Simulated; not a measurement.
**Si: a line through a two-coordinate scan**

Aim: follow the energy of Si (I4/mmm, No. 139; 8 atoms in the cell) along one coordinate, amplitude of mode 4 (121 cm⁻¹), with the other held at amplitude of mode 7 (135 cm⁻¹) = −0.113 Å.

Program: an electronic-structure code. Level of theory: DFT PBEsol, scalar-relativistic, plane waves, PAW. These are calculated values, not measurements.

5 further runs of the same task are left out: 1 that didn't finish, 4 set aside as unsound or not needed. Runs told in other sessions of the task aren't counted.

## 1. Starting point

It takes space group I4/mmm (No. 139, tetragonal). The conventional cell has a = 6.644 Å, b = 6.644 Å, c = 3.837 Å, α = 90.00°, β = 90.00°, γ = 90.00°. Around Si (site symmetry m2m) lie 4 Si at 2.34 to 2.38 Å.

As a file:

```cif
data_structure
_symmetry_space_group_name_H-M 'P 1'
_symmetry_Int_Tables_number 1
_cell_length_a 5.0750
_cell_length_b 5.0750
_cell_length_c 5.0750
_cell_angle_alpha 98.218
_cell_angle_beta 98.218
_cell_angle_gamma 135.572
_cell_volume 84.71
loop_
_atom_site_label
_atom_site_type_symbol
_atom_site_fract_x
_atom_site_fract_y
_atom_site_fract_z
_atom_site_occupancy
Si1 Si 0.17873 0.17873 0.35746 1
Si2 Si 0.82127 0.82127 0.64254 1
Si3 Si 0.17873 0.82127 0.00000 1
Si4 Si 0.82127 0.17873 0.00000 1
```

It goes back to an entry of the Materials Project, which need not be the stable form.

This cell was relaxed beforehand with the same method: volume 21.18 Å³/atom, gap on the mesh 0.24 eV.

## 2. What is varied

The energy is mapped over two normal modes frozen in (zone-centre modes of the cell shown, which folds in the wave vector (0, 0, 1/2) of the primitive cell).

First coordinate, amplitude of mode 4 (121 cm⁻¹), largest displacement: 11 values from −0.442 Å. Second coordinate, amplitude of mode 7 (135 cm⁻¹), largest displacement: 11 values from −0.283 Å.

Nothing else is relaxed (the cell and all other modes fixed). Energies count from the relaxed high-symmetry cell. Points are written as (first, second).

The modes come from a phonon run on the reference cell, made beforehand.

Displacement patterns for an amplitude of 1 (Å):

```tsv
atom	x1	y1	z1	x2	y2	z2
Si1	0.000	0.000	0.080	0.000	0.000	1.000
Si2	0.000	0.000	-0.080	0.000	0.000	1.000
Si3	0.000	0.000	-0.080	0.000	0.000	1.000
Si4	0.000	0.000	0.080	0.000	0.000	1.000
Si5	0.000	0.000	1.000	0.000	0.000	-1.000
Si6	0.000	0.000	-1.000	0.000	0.000	-1.000
Si7	0.000	0.000	1.000	0.000	0.000	-1.000
Si8	0.000	0.000	-1.000	0.000	0.000	-1.000
```

## 3. Grid point (−0.442 Å, −0.113 Å)

Contents of input.yaml:

```yaml
crystal:
  lattice:
    - [0.0, 0.0, 3.8373624245]
    - [3.3221878745, -3.3221878745, -1.9186812122]
    - [6.644375749, 6.644375749, 0.0]
  atoms:
    - { symbol: Si, position: [-0.0387103404, 0.0, 0.1787304307] }
    - { symbol: Si, position: [0.4797114826, 0.0, 0.6787304307] }
    - { symbol: Si, position: [0.4797114826, 0.0, 0.3212695693] }
    - { symbol: Si, position: [-0.0387103404, 0.0, 0.8212695693] }
    - { symbol: Si, position: [0.7355857157, 0.6425391386, 0.0] }
    - { symbol: Si, position: [0.4659522806, 0.6425391386, 0.5] }
    - { symbol: Si, position: [0.0930465771, 0.3574608614, 0.0] }
    - { symbol: Si, position: [0.823413142, 0.3574608614, 0.5] }
basis:
  ecutwfc: 420
kpoints:
  mp_grid: { grid: [10, 10, 4] }
hamiltonian:
  xc: pbesol
  pseudopotentials: { kind: paw, paw: { folder: soft_1 } }
scf:
  occupations: { method: gaussian, width: 0.03 }
output:
  forces: true
  stress: true
  eigenvalues: true
  write_density: true
  write_potential: true
  elf: true
  volumetric_format: npy
```

Started as:

```sh
$ dft run input.yaml --threads 2 --pin off --max-ram 4096MiB --backend cpu --events-out ev --progress --plain --runs-dir out
```

What it wrote, shortened:

```text
Warning: <dir> the record states the generating functional pbe (its physics header spells it `PBE`), which answers neither for hamiltonian.xc's functional nor for the pbesol family's — results may be inconsistent (PPs are generated against a specific XC)
Warning: RAYON_NUM_THREADS=2 ignored (pool sized by the plan → 2); use --threads N
[...]
Pseudopotentials: kind: paw
Pseudopotential: Si, paw, valence charge 4, recommended cutoff 420 eV (normal), <dir>
Functional definition: PBEsol
[...]
Crystal: 8 atoms, lattice volume = 169.411 Å³
Basis set: ecut = 420 eV, 3315 PW (Γ), exchange–correlation on 54×72×128 points (8 copies of the dense FFT grid, shifted against one another)
Bands: 24, of which v1, the nominal top of the filled ones, is band 16 counted from 1 (15 counted from 0)
Symmetry: 4 space group operations
Space group: Amm2 (ITA 38), of the structure as read, at distance tolerance 5.5e-5 Å
k-points: 93 of 400 (time reversal used)
[...]
SCF iter   1: F=—  HF=-4971.325841 eV  |F-HF|=—  |Δ(HF+E_count)|=         —  Δρ=4.35e-2  dr2=3.29e0  ethr=3.10e-3  ⟨swp⟩=8.7  Hψ=14836  notcnv=0
[...]
SCF iter   8: F=-4970.331272 eV  HF=-4970.331272 eV  |F-HF|=2.88e-9  |Δ(HF+E_count)|=   4.02e-7  Δρ=3.10e-6  dr2=3.23e-8  ethr=3.13e-10  ⟨swp⟩=17.5  Hψ=19695  notcnv=0
[...]
SCF converged after 8 iterations
Free energy (F): -4970.331272 eV
[...]
E sigma→0 (E₀):  -4970.331142 eV
Entropy (-TS):   -0.000261 eV (-0.033 meV/atom)
Fermi energy:    5.781628 eV
[...]
--- Forces (eV/Å), atoms counted from 1 ---
  atom   1  Si    -0.16231208    -0.16231208     0.32826125
  atom   2  Si    -0.50003655    -0.50003655     0.27025572
  atom   3  Si     0.50003655     0.50003655     0.27025572
  atom   4  Si     0.16231208     0.16231208     0.32826125
  atom   5  Si     0.03860531    -0.03860531     0.40625061
  atom   6  Si     0.45891645    -0.45891645    -1.00474321
  atom   7  Si    -0.03860531     0.03860531     0.40625061
  atom   8  Si    -0.45891645     0.45891645    -1.00474321
[...]
--- Stress (GPa, compression-positive) ---
       -1.556952       0.262381      -0.000000
        0.262381      -1.556952       0.000000
       -0.000000       0.000000      -1.378407
  P = ⅓ Tr σ = -1.4974 GPa (-14.974 kbar)
--- Band table (eV; the first three rows and the last of 93) ---
  k-point 0: bands = ["-6.2532", "-5.2178", "-4.3427", "-2.0737", "0.3009", "0.3375", "0.5385", "1.0008", "2.1430", "3.0146", "3.8556", "3.8649", "4.1750", "4.2646", "4.3709", "5.5319", "6.5625", "7.1941", "7.2157", "7.7192", "7.8398", "7.8851", "7.9422", "8.0389"]
[...]
```

It took 42 s on 2 threads of Arm Neoverse N1, shared host; peak memory 0.56 GiB.

The maps below are laid out on this run's own conventional cell (a, b, c = 9.397, 9.397, 3.837 Å).

Density in a lattice plane of the grid's cell (edges 9.40 and 3.84 Å, at 0.000 of the third edge), which holds Si.

Ten even steps from '0' (0.02 e/Å³) to '9' (0.62 e/Å³):
```
235434752100000125743453
112469974321112347996421
000136974543234547963100
000024522453235422542000
000024753442124435742000
001246885320002358864210
123447753100000135774432
235422541000000014522453
```
Columns run along the first of these edges and rows up along the second, over one cell in 24 and 8 even steps from the bottom left corner. Atoms in the plane (fractional): Si at (0.18, 0.96), Si at (0.68, 0.48), Si at (0.32, 0.48), Si at (0.82, 0.96).

ELF in the same plane.

Ten even steps from ' ' (0.02) to '@' (0.95):
```
::--**----++%%##==..          ..==##%%++----**--
..::====**@@@@@@**==--......--==**@@@@@@**====::
    ..--**@@@@##--==++--::--++==--##@@@@**--..  
      ..==**++--====**==::==**====--++**==..    
      ::++##%%**====**--..--**====**%%##++::    
  ..::++##@@@@@@%%**==..  ..==**%%@@@@@@##++::..
..::++==++%%@@@@##==..      ..==##@@@@%%++==++::
::==**--==--++**--..          ..--**++--==--**==
```
Columns run along the first of these edges and rows up along the second, over one cell in 24 and 8 even steps from the bottom left corner. Atoms in the plane (fractional): Si at (0.18, 0.96), Si at (0.68, 0.48), Si at (0.32, 0.48), Si at (0.82, 0.96).

Both are smooth fields of the valence electrons: close to the nuclei they are not physical.

Maxima of ELF outside the ion cores: 0.95 on the Si–Si line, 1.1 Å from Si.

On the map this point reads 0.74 eV.

## 4. Point (−0.354 Å, −0.113 Å)

Contents of input.yaml:

```yaml
crystal:
  lattice:
    - [0.0, 0.0, 3.8373624245]
    - [3.3221878745, -3.3221878745, -1.9186812122]
    - [6.644375749, 6.644375749, 0.0]
  atoms:
    - { symbol: Si, position: [-0.0368681581, 0.0, 0.1787304307] }
    - { symbol: Si, position: [0.4778693003, 0.0, 0.6787304307] }
    - { symbol: Si, position: [0.4778693003, 0.0, 0.3212695693] }
    - { symbol: Si, position: [-0.0368681581, 0.0, 0.8212695693] }
    - { symbol: Si, position: [0.7586223722, 0.6425391386, 0.0] }
    - { symbol: Si, position: [0.4429156242, 0.6425391386, 0.5] }
    - { symbol: Si, position: [0.1160832336, 0.3574608614, 0.0] }
    - { symbol: Si, position: [0.8003764856, 0.3574608614, 0.5] }
basis:
  ecutwfc: 420
kpoints:
  mp_grid: { grid: [10, 10, 4] }
hamiltonian:
  xc: pbesol
  pseudopotentials: { kind: paw, paw: { folder: soft_1 } }
scf:
  occupations: { method: gaussian, width: 0.03 }
output:
  forces: true
  stress: true
  eigenvalues: true
```

Started as:

```sh
$ dft run input.yaml --threads 2 --pin off --max-ram 4096MiB --backend cpu --events-out ev --progress --plain --runs-dir out
```

What it wrote, shortened:

```text
Warning: <dir> the record states the generating functional pbe (its physics header spells it `PBE`), which answers neither for hamiltonian.xc's functional nor for the pbesol family's — results may be inconsistent (PPs are generated against a specific XC)
Warning: RAYON_NUM_THREADS=2 ignored (pool sized by the plan → 2); use --threads N
[...]
Pseudopotentials: kind: paw
Pseudopotential: Si, paw, valence charge 4, recommended cutoff 420 eV (normal), <dir>
Functional definition: PBEsol
[...]
Crystal: 8 atoms, lattice volume = 169.411 Å³
Basis set: ecut = 420 eV, 3315 PW (Γ), exchange–correlation on 54×72×128 points (8 copies of the dense FFT grid, shifted against one another)
Bands: 24, of which v1, the nominal top of the filled ones, is band 16 counted from 1 (15 counted from 0)
Symmetry: 4 space group operations
Space group: Amm2 (ITA 38), of the structure as read, at distance tolerance 5.5e-5 Å
k-points: 93 of 400 (time reversal used)
[...]
SCF iter   1: F=—  HF=-4971.553980 eV  |F-HF|=—  |Δ(HF+E_count)|=         —  Δρ=4.39e-2  dr2=3.30e0  ethr=3.10e-3  ⟨swp⟩=8.7  Hψ=14785  notcnv=0
[...]
SCF iter   8: F=-4970.558171 eV  HF=-4970.558171 eV  |F-HF|=6.82e-9  |Δ(HF+E_count)|=   4.56e-7  Δρ=2.96e-6  dr2=3.14e-8  ethr=3.13e-10  ⟨swp⟩=12.5  Hψ=12122  notcnv=0
[...]
SCF converged after 8 iterations
Free energy (F): -4970.558171 eV
[...]
E sigma→0 (E₀):  -4970.558149 eV
Entropy (-TS):   -0.000045 eV (-0.006 meV/atom)
Fermi energy:    5.777913 eV
[...]
--- Forces (eV/Å), atoms counted from 1 ---
  atom   1  Si    -0.09744321    -0.09744321     0.30028074
  atom   2  Si    -0.39314882    -0.39314882     0.26582116
  atom   3  Si     0.39314882     0.39314882     0.26582116
  atom   4  Si     0.09744321     0.09744321     0.30028074
  atom   5  Si     0.00874468    -0.00874468     0.28846806
  atom   6  Si     0.37474398    -0.37474398    -0.85455375
  atom   7  Si    -0.00874468     0.00874468     0.28846806
  atom   8  Si    -0.37474398     0.37474398    -0.85455375
[...]
--- Stress (GPa, compression-positive) ---
       -1.255541       0.163514      -0.000000
        0.163514      -1.255541       0.000000
       -0.000000       0.000000      -0.965975
  P = ⅓ Tr σ = -1.1590 GPa (-11.590 kbar)
--- Band table (eV; the first three rows and the last of 93) ---
[... band rows left out ...]
[...]
```

Run time: 31 s. Hardware: 2 threads of Arm Neoverse N1, shared host; peak memory 0.55 GiB.

Energy on the map's scale: 0.52 eV.

## 5. The run at (−0.265 Å, −0.113 Å)

Contents of input.yaml:

```yaml
crystal:
  lattice:
    - [0.0, 0.0, 3.8373624245]
    - [3.3221878745, -3.3221878745, -1.9186812122]
    - [6.644375749, 6.644375749, 0.0]
  atoms:
    - { symbol: Si, position: [-0.0350259758, 0.0, 0.1787304307] }
    - { symbol: Si, position: [0.476027118, 0.0, 0.6787304307] }
    - { symbol: Si, position: [0.476027118, 0.0, 0.3212695693] }
    - { symbol: Si, position: [-0.0350259758, 0.0, 0.8212695693] }
    - { symbol: Si, position: [0.7816590287, 0.6425391386, 0.0] }
    - { symbol: Si, position: [0.4198789677, 0.6425391386, 0.5] }
    - { symbol: Si, position: [0.1391198901, 0.3574608614, 0.0] }
    - { symbol: Si, position: [0.7773398291, 0.3574608614, 0.5] }
basis:
  ecutwfc: 420
kpoints:
  mp_grid: { grid: [10, 10, 4] }
hamiltonian:
  xc: pbesol
  pseudopotentials: { kind: paw, paw: { folder: soft_1 } }
scf:
  occupations: { method: gaussian, width: 0.03 }
output:
  forces: true
  stress: true
  eigenvalues: true
```

Started as:

```sh
$ dft run input.yaml --threads 2 --pin off --max-ram 4096MiB --backend cpu --events-out ev --progress --plain --runs-dir out
```

What it wrote, shortened:

```text
Warning: <dir> the record states the generating functional pbe (its physics header spells it `PBE`), which answers neither for hamiltonian.xc's functional nor for the pbesol family's — results may be inconsistent (PPs are generated against a specific XC)
Warning: RAYON_NUM_THREADS=2 ignored (pool sized by the plan → 2); use --threads N
[...]
Pseudopotentials: kind: paw
Pseudopotential: Si, paw, valence charge 4, recommended cutoff 420 eV (normal), <dir>
Functional definition: PBEsol
[...]
Crystal: 8 atoms, lattice volume = 169.411 Å³
Basis set: ecut = 420 eV, 3315 PW (Γ), exchange–correlation on 54×72×128 points (8 copies of the dense FFT grid, shifted against one another)
Bands: 24, of which v1, the nominal top of the filled ones, is band 16 counted from 1 (15 counted from 0)
Symmetry: 4 space group operations
Space group: Amm2 (ITA 38), of the structure as read, at distance tolerance 5.5e-5 Å
k-points: 93 of 400 (time reversal used)
[...]
SCF iter   1: F=—  HF=-4971.732352 eV  |F-HF|=—  |Δ(HF+E_count)|=         —  Δρ=4.41e-2  dr2=3.30e0  ethr=3.10e-3  ⟨swp⟩=8.6  Hψ=14834  notcnv=0
[...]
SCF iter   8: F=-4970.736407 eV  HF=-4970.736407 eV  |F-HF|=2.49e-8  |Δ(HF+E_count)|=   1.21e-7  Δρ=3.24e-6  dr2=2.74e-8  ethr=3.13e-10  ⟨swp⟩=13.2  Hψ=13354  notcnv=0
[...]
SCF converged after 8 iterations
Free energy (F): -4970.736407 eV
[...]
E sigma→0 (E₀):  -4970.736236 eV
Entropy (-TS):   -0.000342 eV (-0.043 meV/atom)
Fermi energy:    5.814735 eV
[...]
--- Forces (eV/Å), atoms counted from 1 ---
  atom   1  Si    -0.05541216    -0.05541216     0.27390320
  atom   2  Si    -0.29304707    -0.29304707     0.26109387
  atom   3  Si     0.29304707     0.29304707     0.26109387
  atom   4  Si     0.05541216     0.05541216     0.27390320
  atom   5  Si    -0.00213129     0.00213129     0.17009049
  atom   6  Si     0.29017886    -0.29017886    -0.70509317
  atom   7  Si     0.00213129    -0.00213129     0.17009049
  atom   8  Si    -0.29017886     0.29017886    -0.70509317
[...]
--- Stress (GPa, compression-positive) ---
       -0.990061       0.096811      -0.000000
        0.096811      -0.990061       0.000000
       -0.000000       0.000000      -0.631468
  P = ⅓ Tr σ = -0.8705 GPa (-8.705 kbar)
--- Band table (eV; the first three rows and the last of 93) ---
[... band rows left out ...]
[...]
```

Run time: 33 s. Hardware: 2 threads of Arm Neoverse N1, shared host; peak memory 0.55 GiB.

Energy on the map's scale: 0.34 eV.

(Part 1 of 2 ends here.)
